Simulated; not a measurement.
**C₅H₁₂O₂: one molecule under many settings**

Aim: run C₅H₁₂O₂ under a spread of inputs, and see what each costs and gives.

Method: the settings change from run to run; program: unnamed code, Gaussian basis.

## Step 1: The geometry

The geometry comes from an earlier relaxation with PBE0-D4 in a triple-zeta def2 set; it is a stationary point, not always the lowest conformer.

SMILES `CCOCOCC`, 19 atoms, charge 0, spin multiplicity 1.

Atoms are counted from 1 here; the program's logs count them from 0.

Bond lengths: C1–C2 1.506 Å, C1–H8 1.092 Å, C1–H9 1.092 Å, C1–H10 1.092 Å, C2–O3 1.416 Å, C2–H11 1.095 Å, C2–H12 1.101 Å, O3–C4 1.374 Å, C4–O5 1.404 Å, C4–H13 1.105 Å, C4–H14 1.098 Å, O5–C6 1.410 Å, C6–C7 1.516 Å, C6–H15 1.093 Å, C6–H16 1.100 Å, C7–H17 1.092 Å, C7–H18 1.092 Å, C7–H19 1.093 Å. Angles: C2–C1–H8 110.8°, C2–C1–H9 110.2°, C2–C1–H10 110.5°, H8–C1–H9 108.5°, H8–C1–H10 108.3°, H9–C1–H10 108.4°, C1–C2–O3 108.4°, C1–C2–H11 111.0°, C1–C2–H12 110.8°, O3–C2–H11 109.8°, O3–C2–H12 109.2°, H11–C2–H12 107.7°, C2–O3–C4 113.8°, O3–C4–O5 109.8°, O3–C4–H13 110.7°, O3–C4–H14 106.9°, O5–C4–H13 110.1°, O5–C4–H14 110.1° and more.

## Step 2: revPBE/def2-mTZVP

Options: D4 dispersion.

Input file in.yaml:

```yaml
crystal:
  periodic: [false, false, false]
  atoms:
    - {symbol: C, position_ang: [-1.794005, -2.565297, -0.965539]}
    - {symbol: C, position_ang: [-0.945358, -1.503100, -0.317611]}
    - {symbol: O, position_ang: [-0.283808, -0.776886, -1.337890]}
    - {symbol: C, position_ang: [0.606909, 0.156920, -0.866740]}
    - {symbol: O, position_ang: [-0.088055, 1.209389, -0.250825]}
    - {symbol: C, position_ang: [0.756275, 2.174235, 0.336921]}
    - {symbol: C, position_ang: [1.228829, 1.790047, 1.725458]}
    - {symbol: H, position_ang: [-1.179133, -3.246231, -1.557327]}
    - {symbol: H, position_ang: [-2.319714, -3.145389, -0.203979]}
    - {symbol: H, position_ang: [-2.535776, -2.111606, -1.625509]}
    - {symbol: H, position_ang: [-1.558903, -0.823881, 0.283643]}
    - {symbol: H, position_ang: [-0.195109, -1.954175, 0.349555]}
    - {symbol: H, position_ang: [1.311510, -0.302582, -0.150122]}
    - {symbol: H, position_ang: [1.165761, 0.531614, -1.734968]}
    - {symbol: H, position_ang: [0.168404, 3.094012, 0.385108]}
    - {symbol: H, position_ang: [1.615241, 2.375625, -0.320392]}
    - {symbol: H, position_ang: [0.373568, 1.606035, 2.378766]}
    - {symbol: H, position_ang: [1.850087, 0.892185, 1.713780]}
    - {symbol: H, position_ang: [1.823270, 2.599081, 2.157682]}
basis:
  gaussian: {orbitals: def2-mTZVP}
hamiltonian: {xc: {name: revPBE}, dispersion: d4}
output: {forces: true}
```

The run is started by

```bash
$ dft run in.yaml --threads 2 --pin off --events-out ev --progress --plain --max-ram 32768MiB --backend cpu
```

The program printed (excerpt; [...] marks lines left out):

```text
Functional definition: revPBE
  name "revPBE"
  cite "Zhang & Yang, Phys. Rev. Lett. 80, 890 (1998) doi:10.1103/PhysRevLett.80.890"
  cite "Perdew, Burke & Ernzerhof, Phys. Rev. Lett. 77, 3865 (1996) doi:10.1103/PhysRevLett.77.3865"
[...]
1752 factors; their error is unknown
[...]
mean field -9474.28551345 eV, -348.1735707178 hartree, gradient 9.9e-6 eV, S^2 0.000000; 0 other end points of the search recorded, 0 dependent functions left out
[...]
reference -9474.28558595 eV, -348.1735733821 hartree; 29, 29 occupied and 150, 150 virtual orbitals, 1752 factors
Total energy: -9475.48659187 eV, -348.2177095358 hartree
Atom 0 at    -1.794005    -2.565297    -0.965539 Å, force    -0.061527    -0.073335    -0.040441 eV/Å
Atom 1 at    -0.945358    -1.503100    -0.317611 Å, force    -0.180656    -0.170891     0.381941 eV/Å
Atom 2 at    -0.283808    -0.776886    -1.337890 Å, force    -0.156354    -0.178208    -0.929176 eV/Å
Atom 3 at     0.606909     0.156920    -0.866740 Å, force     0.572603    -0.068427    -0.028014 eV/Å
Atom 4 at    -0.088055     1.209389    -0.250825 Å, force    -0.919243     0.150642     0.032678 eV/Å
Atom 5 at     0.756275     2.174235     0.336921 Å, force     0.240374     0.313021     0.117393 eV/Å
Atom 6 at     1.228829     1.790047     1.725458 Å, force     0.058177    -0.013779     0.103650 eV/Å
Atom 7 at    -1.179133    -3.246231    -1.557327 Å, force     0.139774    -0.180800    -0.151598 eV/Å
Atom 8 at    -2.319714    -3.145389    -0.203979 Å, force    -0.138167    -0.153194     0.185528 eV/Å
Atom 9 at    -2.535776    -2.111606    -1.625509 Å, force    -0.193571     0.094887    -0.168506 eV/Å
Atom 10 at    -1.558903    -0.823881     0.283643 Å, force    -0.165630     0.141099     0.191460 eV/Å
Atom 11 at    -0.195109    -1.954175     0.349555 Å, force     0.172394    -0.126774     0.213527 eV/Å
Atom 12 at     1.311510    -0.302582    -0.150122 Å, force     0.237550    -0.123915     0.163101 eV/Å
Atom 13 at     1.165761     0.531614    -1.734968 Å, force     0.183146     0.080897    -0.244170 eV/Å
Atom 14 at     0.168404     3.094012     0.385108 Å, force    -0.136964     0.263695     0.017314 eV/Å
Atom 15 at     1.615241     2.375625    -0.320392 Å, force     0.244336     0.097470    -0.159245 eV/Å
Atom 16 at     0.373568     1.606035     2.378766 Å, force    -0.201912    -0.046966     0.170637 eV/Å
Atom 17 at     1.850087     0.892185     1.713780 Å, force     0.149528    -0.208426     0.013083 eV/Å
Atom 18 at     1.823270     2.599081     2.157682 Å, force     0.156142     0.203005     0.130837 eV/Å
Dipole moment:     0.215587     0.017069     0.275078 e Å
```

It took 3.6 s on 2 threads of AMD EPYC 7R13, shared host; peak memory 0.28 GiB.

Largest force 0.959 eV/Å, dipole 1.68 D.

## Step 3: BLYP/x2c-TZVPPall

Set apart from the defaults: D3(BJ) dispersion, the search for lower states set to full.

in.yaml: that of step 2 with these lines changed.

```diff
@@ -23,4 +23,4 @@
 basis:
-  gaussian: {orbitals: def2-mTZVP}
-hamiltonian: {xc: {name: revPBE}, dispersion: d4}
-output: {forces: true}
+  gaussian: {orbitals: x2c-TZVPPall}
+hamiltonian: {xc: {name: BLYP}, dispersion: d3bj}
+scf: {lower_state_search: full}
```

The run is started by

```bash
$ dft run in.yaml --threads 2 --pin off --events-out ev --progress --plain --max-ram 32768MiB --backend cuda --devices 0, --max-vram 18GiB
```

The program printed:

```text
Functional definition: BLYP
  name "BLYP"
  cite "Becke, Phys. Rev. A 38, 3098 (1988) doi:10.1103/PhysRevA.38.3098"
  cite "Lee, Yang & Parr, Phys. Rev. B 37, 785 (1988) doi:10.1103/PhysRevB.37.785"
  parameter beta = 0.0042
  parameter a = 0.04918
  parameter b = 0.132
  parameter c = 0.2533
  parameter d = 0.349
  exchange = b88_x(beta = beta)
  correlation = lyp_c(a = a, b = b, c = c, d = d)
1910 factors; their error is unknown
mean field evaluation 1: about -9457.0689 eV, gradient 1.0e2 eV
mean field evaluation 2: about -9413.4884 eV, gradient 1.6e2 eV
mean field evaluation 4: about -9478.8951 eV, gradient 1.8e1 eV
mean field evaluation 8: about -9479.4256 eV, gradient 4.3e-1 eV
mean field evaluation 16: about -9479.3654 eV, gradient 1.4e-3 eV
mean field -9479.36544547 eV, -348.3602547764 hartree, gradient 3.5e-5 eV, S^2 0.000000; 0 other end points of the search recorded, 0 dependent functions left out
reference -9479.36594258 eV, -348.3602730448 hartree; 29, 29 occupied and 356, 356 virtual orbitals, 1910 factors
Total energy: -9480.08993217 eV, -348.3868791713 hartree
Relativity: scalar
```

It took 3.7 s on 1 × H100 (card shared with other runs) with 2 threads of AMD EPYC 7R13, shared host; peak host memory 0.89 GiB.

## Step 4: CAM-B3LYP/6-31G

in.yaml: that of step 3 with these lines changed.

```diff
@@ -23,4 +23,4 @@
 basis:
-  gaussian: {orbitals: x2c-TZVPPall}
-hamiltonian: {xc: {name: BLYP}, dispersion: d3bj}
-scf: {lower_state_search: full}
+  gaussian: {orbitals: 6-31G}
+hamiltonian: {xc: {name: CAM-B3LYP}}
+output: {forces: true}
```

The run is started by

```bash
$ dft run in.yaml --threads 2 --pin off --events-out ev --progress --plain --max-ram 32768MiB --backend cpu
```

The program printed (excerpt; [...] marks lines left out):

```text
Functional definition: CAM-B3LYP
  name "CAM-B3LYP"
  cite "Yanai, Tew & Handy, Chem. Phys. Lett. 393, 51 (2004) doi:10.1016/j.cplett.2004.06.011"
  cite "Iikura, Tsuneda, Yanai & Hirao, J. Chem. Phys. 115, 3540 (2001) doi:10.1063/1.1383587"
  cite "Becke, Phys. Rev. A 38, 3098 (1988) doi:10.1103/PhysRevA.38.3098"
  cite "Lee, Yang & Parr, Phys. Rev. B 37, 785 (1988) doi:10.1103/PhysRevB.37.785"
  cite "Vosko, Wilk & Nusair, Can. J. Phys. 58, 1200 (1980) doi:10.1139/p80-159"
[...]
  # Exact exchange under (alpha + beta erf(omega r))/r, Becke's under what is left of 1/r.
[...]
1169 factors; integrals over basis functions are off by at most 1.8e-4 eV
488 factors; integrals over basis functions are off by at most 5.9e-6 eV
[...]
mean field -9466.66345745 eV, -347.8934653263 hartree, gradient 3.1e-5 eV, S^2 0.000000; 0 other end points of the search recorded, 0 dependent functions left out
[...]
Atom 9 at    -2.535776    -2.111606    -1.625509 Å, force    -0.012760     0.026018    -0.038140 eV/Å
Atom 10 at    -1.558903    -0.823881     0.283643 Å, force     0.012917     0.008202     0.009515 eV/Å
Atom 11 at    -0.195109    -1.954175     0.349555 Å, force     0.016538    -0.027234     0.048768 eV/Å
Atom 12 at     1.311510    -0.302582    -0.150122 Å, force     0.036981     0.001152    -0.016465 eV/Å
Atom 13 at     1.165761     0.531614    -1.734968 Å, force     0.013146    -0.048548     0.045009 eV/Å
Atom 14 at     0.168404     3.094012     0.385108 Å, force     0.004639    -0.000240     0.004056 eV/Å
Atom 15 at     1.615241     2.375625    -0.320392 Å, force     0.040640     0.018914    -0.016682 eV/Å
Atom 16 at     0.373568     1.606035     2.378766 Å, force    -0.038854    -0.016964     0.018979 eV/Å
Atom 17 at     1.850087     0.892185     1.713780 Å, force     0.037798    -0.064752     0.017927 eV/Å
Atom 18 at     1.823270     2.599081     2.157682 Å, force     0.030300     0.029909     0.033675 eV/Å
Dipole moment:     0.332752     0.033486     0.367269 e Å
```

Run time: 2.9 s. Hardware: 2 threads of AMD EPYC 7R13, shared host; peak memory 0.27 GiB.

Largest force 1.328 eV/Å, dipole 2.39 D.

## Step 5: B3LYP/ANO-RCC-VTZP

Options: multiplicity 3.

in.yaml: that of step 4 with these lines changed.

```diff
@@ -23,4 +23,4 @@
 basis:
-  gaussian: {orbitals: 6-31G}
-hamiltonian: {xc: {name: CAM-B3LYP}}
-output: {forces: true}
+  gaussian: {orbitals: ANO-RCC-VTZP}
+magnetization: {spin_polarized: true, initial_magnetization: 2}
+hamiltonian: {xc: {name: B3LYP}}
```

The run is started by

```bash
$ dft run in.yaml --threads 2 --pin off --events-out ev --progress --plain --max-ram 32768MiB --backend cuda --devices 0, --max-vram 18GiB
```

The program printed (excerpt; [...] marks lines left out):

```text
Functional definition: B3LYP
  name "B3LYP"
  cite "Stephens, Devlin, Chabalowski & Frisch, J. Phys. Chem. 98, 11623 (1994) doi:10.1021/j100096a001"
  cite "Becke, Phys. Rev. A 38, 3098 (1988) doi:10.1103/PhysRevA.38.3098"
  cite "Lee, Yang & Parr, Phys. Rev. B 37, 785 (1988) doi:10.1103/PhysRevB.37.785"
  cite "Vosko, Wilk & Nusair, Can. J. Phys. 58, 1200 (1980) doi:10.1139/p80-159"
[...]
2195 factors; their error is unknown
[...]
mean field -9477.42576660 eV, -348.2889728928 hartree, gradient 6.1e-6 eV, S^2 2.004204; 10 other end points of the search recorded, 0 dependent functions left out
reference -9477.42609409 eV, -348.2889849278 hartree; 30, 28 occupied and 348, 350 virtual orbitals, 2195 factors
Total energy: -9477.42609409 eV, -348.2889849278 hartree
Relativity: scalar
```

It took 26 s on 1 × H100 (card shared with other runs) with 2 threads of AMD EPYC 7R13, shared host; peak host memory 1.1 GiB.

⟨S²⟩ 2.004.

## Step 6: BLYP/6-31++G**

Set apart from the defaults: charge +1, multiplicity 2, a point charge of 1.00 e beside it, D3(BJ) with three-body dispersion, high accuracy.

in.yaml: that of step 5 with these lines changed.

```diff
@@ -23,4 +23,7 @@
 basis:
-  gaussian: {orbitals: ANO-RCC-VTZP}
-magnetization: {spin_polarized: true, initial_magnetization: 2}
-hamiltonian: {xc: {name: B3LYP}}
+  gaussian: {orbitals: "6-31++G**", point_charges: [{charge: 1.00, position_ang: [5.524, 0.306, 0.037]}]}
+total_charge: 1
+magnetization: {spin_polarized: true, initial_magnetization: 1}
+hamiltonian: {xc: {name: BLYP}, dispersion: d3bjatm}
+accuracy: high
+output: {forces: true}
```

The run is started by

```bash
$ dft run in.yaml --threads 2 --pin off --events-out ev --progress --plain --max-ram 32768MiB --backend cpu
```

The program printed (excerpt; [...] marks lines left out):

```text
Functional definition: BLYP
  name "BLYP"
  cite "Becke, Phys. Rev. A 38, 3098 (1988) doi:10.1103/PhysRevA.38.3098"
  cite "Lee, Yang & Parr, Phys. Rev. B 37, 785 (1988) doi:10.1103/PhysRevB.37.785"
[...]
4654 factors; integrals over basis functions are off by at most 7.4e-9 eV
[...]
mean field -9459.50968217 eV, -347.6305689336 hartree, gradient 6.8e-8 eV, S^2 0.751697; 12 other end points of the search recorded, 0 dependent functions left out
[...]
reference -9459.50977224 eV, -347.6305722437 hartree; 29, 28 occupied and 176, 177 virtual orbitals, 4654 factors
Total energy: -9460.23308505 eV, -347.6571534994 hartree
Atom 0 at    -1.794005    -2.565297    -0.965539 Å, force    -0.319342     0.217250     0.579780 eV/Å
Atom 1 at    -0.945358    -1.503100    -0.317611 Å, force     0.045588    -1.635081    -1.139473 eV/Å
[...]
Atom 9 at    -2.535776    -2.111606    -1.625509 Å, force    -0.266952     0.059618    -0.376425 eV/Å
Atom 10 at    -1.558903    -0.823881     0.283643 Å, force    -0.246641     0.775664     0.547094 eV/Å
Atom 11 at    -0.195109    -1.954175     0.349555 Å, force     0.333035     0.055842     0.563531 eV/Å
Atom 12 at     1.311510    -0.302582    -0.150122 Å, force     0.136812     0.002215     0.286444 eV/Å
Atom 13 at     1.165761     0.531614    -1.734968 Å, force     0.062080     0.189901    -0.304536 eV/Å
Atom 14 at     0.168404     3.094012     0.385108 Å, force    -0.183793     0.151148    -0.006513 eV/Å
Atom 15 at     1.615241     2.375625    -0.320392 Å, force     0.174495    -0.051801    -0.187288 eV/Å
Atom 16 at     0.373568     1.606035     2.378766 Å, force    -0.179373    -0.017716     0.190123 eV/Å
Atom 17 at     1.850087     0.892185     1.713780 Å, force     0.169595    -0.314263     0.044012 eV/Å
Atom 18 at     1.823270     2.599081     2.157682 Å, force     0.046586     0.359179    -0.056403 eV/Å
Dipole moment:    -0.040834    -0.056116     0.239272 e Å
```

Wall time 63 s (2 threads of AMD EPYC 7R13, shared host); peak memory 1.5 GiB.

Largest force 1.993 eV/Å, ⟨S²⟩ 0.752.

## Step 7: B3LYP/def2-TZVP

Options: charge -1, multiplicity 2, D4 dispersion.

in.yaml: that of step 6 with these lines changed.

```diff
@@ -23,7 +23,6 @@
 basis:
-  gaussian: {orbitals: "6-31++G**", point_charges: [{charge: 1.00, position_ang: [5.524, 0.306, 0.037]}]}
-total_charge: 1
+  gaussian: {orbitals: def2-TZVP}
+total_charge: -1
 magnetization: {spin_polarized: true, initial_magnetization: 1}
-hamiltonian: {xc: {name: BLYP}, dispersion: d3bjatm}
-accuracy: high
+hamiltonian: {xc: {name: B3LYP}, dispersion: d4}
 output: {forces: true}
```

The run is started by

```bash
$ dft run in.yaml --threads 2 --pin off --events-out ev --progress --plain --max-ram 32768MiB --backend cuda --devices 0, --max-vram 18GiB
```

The program printed (excerpt; [...] marks lines left out):

```text
Functional definition: B3LYP
  name "B3LYP"
  cite "Stephens, Devlin, Chabalowski & Frisch, J. Phys. Chem. 98, 11623 (1994) doi:10.1021/j100096a001"
  cite "Becke, Phys. Rev. A 38, 3098 (1988) doi:10.1103/PhysRevA.38.3098"
  cite "Lee, Yang & Parr, Phys. Rev. B 37, 785 (1988) doi:10.1103/PhysRevB.37.785"
  cite "Vosko, Wilk & Nusair, Can. J. Phys. 58, 1200 (1980) doi:10.1139/p80-159"
[...]
1730 factors; their error is unknown
[...]
mean field -9476.21180667 eV, -348.2443606881 hartree, gradient 2.7e-5 eV, S^2 0.750398; 5 other end points of the search recorded, 0 dependent functions left out
[...]
reference -9476.21218023 eV, -348.2443744161 hartree; 30, 29 occupied and 259, 260 virtual orbitals, 1730 factors
Total energy: -9476.81973377 eV, -348.2667015969 hartree
Atom 0 at    -1.794005    -2.565297    -0.965539 Å, force    -0.075914     0.064937    -0.143970 eV/Å
[...]
Atom 9 at    -2.535776    -2.111606    -1.625509 Å, force    -0.114499     0.013322    -0.023142 eV/Å
Atom 10 at    -1.558903    -0.823881     0.283643 Å, force    -0.072422    -0.014818     0.161896 eV/Å
Atom 11 at    -0.195109    -1.954175     0.349555 Å, force     0.009220    -0.024700     0.138472 eV/Å
Atom 12 at     1.311510    -0.302582    -0.150122 Å, force     0.136408    -0.041028    -0.013564 eV/Å
Atom 13 at     1.165761     0.531614    -1.734968 Å, force     0.108021     0.058509    -0.048012 eV/Å
Atom 14 at     0.168404     3.094012     0.385108 Å, force    -0.036725     0.126438     0.056793 eV/Å
Atom 15 at     1.615241     2.375625    -0.320392 Å, force     0.153006     0.047454    -0.034291 eV/Å
Atom 16 at     0.373568     1.606035     2.378766 Å, force    -0.097662    -0.075125     0.114406 eV/Å
Atom 17 at     1.850087     0.892185     1.713780 Å, force     0.147119    -0.214084     0.071260 eV/Å
Atom 18 at     1.823270     2.599081     2.157682 Å, force     0.220495     0.382141     0.091917 eV/Å
Dipole moment:    -0.152698    -0.029892    -0.525163 e Å
```

Wall time 11 s (1 × H100 (card shared with other runs) with 2 threads of AMD EPYC 7R13, shared host); peak host memory 0.93 GiB.

Largest force 0.591 eV/Å, ⟨S²⟩ 0.750.

## Step 8: B3LYP5/cc-pVTZ-DK

This run has atoms shaken by 0.08 Å.

Input file in.yaml:

```yaml
crystal:
  periodic: [false, false, false]
  atoms:
    - {symbol: C, position_ang: [-1.745832, -2.534628, -1.008688]}
    - {symbol: C, position_ang: [-0.921578, -1.612419, -0.272676]}
    - {symbol: O, position_ang: [-0.469831, -0.829316, -1.140166]}
    - {symbol: C, position_ang: [0.661792, 0.143250, -0.954673]}
    - {symbol: O, position_ang: [-0.000443, 1.102698, -0.110257]}
    - {symbol: C, position_ang: [0.752166, 2.099076, 0.299128]}
    - {symbol: C, position_ang: [1.243848, 1.814303, 1.692763]}
    - {symbol: H, position_ang: [-1.053807, -3.277783, -1.383489]}
    - {symbol: H, position_ang: [-2.287255, -3.175296, -0.116403]}
    - {symbol: H, position_ang: [-2.479828, -2.150239, -1.631201]}
    - {symbol: H, position_ang: [-1.560599, -0.743199, 0.279187]}
    - {symbol: H, position_ang: [-0.152438, -2.119542, 0.303009]}
    - {symbol: H, position_ang: [1.131200, -0.300793, -0.146547]}
    - {symbol: H, position_ang: [1.059166, 0.507215, -1.786364]}
    - {symbol: H, position_ang: [0.075034, 3.016700, 0.235733]}
    - {symbol: H, position_ang: [1.662640, 2.216237, -0.342583]}
    - {symbol: H, position_ang: [0.372746, 1.668918, 2.299862]}
    - {symbol: H, position_ang: [1.753699, 1.006913, 1.719838]}
    - {symbol: H, position_ang: [2.036587, 2.579781, 2.116065]}
basis:
  gaussian: {orbitals: cc-pVTZ-DK}
hamiltonian: {xc: {name: B3LYP5}}
```

Launched as before.

The program printed (excerpt; [...] marks lines left out):

```text
Functional definition: B3LYP5
  name "B3LYP5"
  cite "Stephens, Devlin, Chabalowski & Frisch, J. Phys. Chem. 98, 11623 (1994) doi:10.1021/j100096a001"
  cite "Becke, Phys. Rev. A 38, 3098 (1988) doi:10.1103/PhysRevA.38.3098"
  cite "Lee, Yang & Parr, Phys. Rev. B 37, 785 (1988) doi:10.1103/PhysRevB.37.785"
  cite "Vosko, Wilk & Nusair, Can. J. Phys. 58, 1200 (1980) doi:10.1139/p80-159"
[...]
1879 factors; their error is unknown
[...]
mean field -9473.23080294 eV, -348.1348108216 hartree, gradient 6.5e-5 eV, S^2 0.000000; 0 other end points of the search recorded, 0 dependent functions left out
reference -9473.23115189 eV, -348.1348236452 hartree; 29, 29 occupied and 349, 349 virtual orbitals, 1879 factors
Total energy: -9473.23115189 eV, -348.1348236452 hartree
Relativity: scalar
```

Run time: 4.7 s. Hardware: 1 × H100 (card shared with other runs) with 2 threads of AMD EPYC 7R13, shared host; peak host memory 0.87 GiB.

(Part 1 of 2 ends here.)
